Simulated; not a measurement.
Runs of the program on TaV. Symmetry: Cmmm, No. 65, orthorhombic system. Conventional cell: a = 3.213 Å, b = 4.616 Å, c = 4.341 Å, α = 90.00°, β = 90.00°, γ = 90.00°. Ta (site symmetry mmm) has 4 V at 2.70 Å and 4 Ta at 2.81 Å as nearest neighbours. V (site symmetry mmm) has 4 Ta at 2.70 Å and 4 V at 2.81 Å as nearest neighbours. The cell comes from a database or a generator and needn't be the stable form of this composition.

| task | level | U | smearing | gap on the mesh (eV) | pressure (GPa) | moment (μB) |
| --- | --- | --- | --- | --- | --- | --- |
| single point | RPBE | - | gaussian 0.1 eV | none | 3.6 | 0.00 |
| density of states | PBEsol+D4+U | Ta d U = 5.3 eV, V d U = 8 eV | methfessel-paxton 0.1 eV | none | 38.2 | 1.11 |
| single point | LDA | - | gaussian 0.1 eV | none | -12.2 | 0.00 |
| single point | PBE | - | gaussian 0.05 eV | none | (a) | 0.00 |

Alike in all rows: potentials or basis all-electron LAPW, scalar-relativistic; spin collinear, ferromagnetic start; cell as given; k mesh 10 × 10 × 6; cutoff (eV) 274; basis error allowed 0.001 eV/atom.

Q: Estimate the missing entries.

A: (a) -0.1.

Caveats: the starting moments weren't kept (some runs); the magnetic state may not be the lowest (some runs); the pressure on the cell as given is tens of GPa (some runs); U is the effective U less J, on atomic orbitals that reach past the spheres (some runs); pairwise dispersion overbinds metals, which lowers pressure and volume (some runs); the U is typed as a test and isn't derived for this compound (some runs).

A k mesh can miss the band edges, and the runs leave out spin-orbit coupling on Ta.

A gap of «none» marks a metal or a gap under the smearing width.

Run times: 4 timed runs behind this (inputs of 2 atoms) took 79 s to 5.4 min of wall time each, on 2 threads of Intel Xeon at 2.7 GHz. For example: LDA single point, 79 s; PBE single point, 1.8 min; RPBE single point, 2 min. Launch command: `dft run input.yaml --threads 2 --pin off --max-ram 6144MiB --backend cpu --events-out ev --progress --plain --runs-dir out`. Each time covers all that its run computed. The hosts were shared, so the times are rough. The program was a development build.
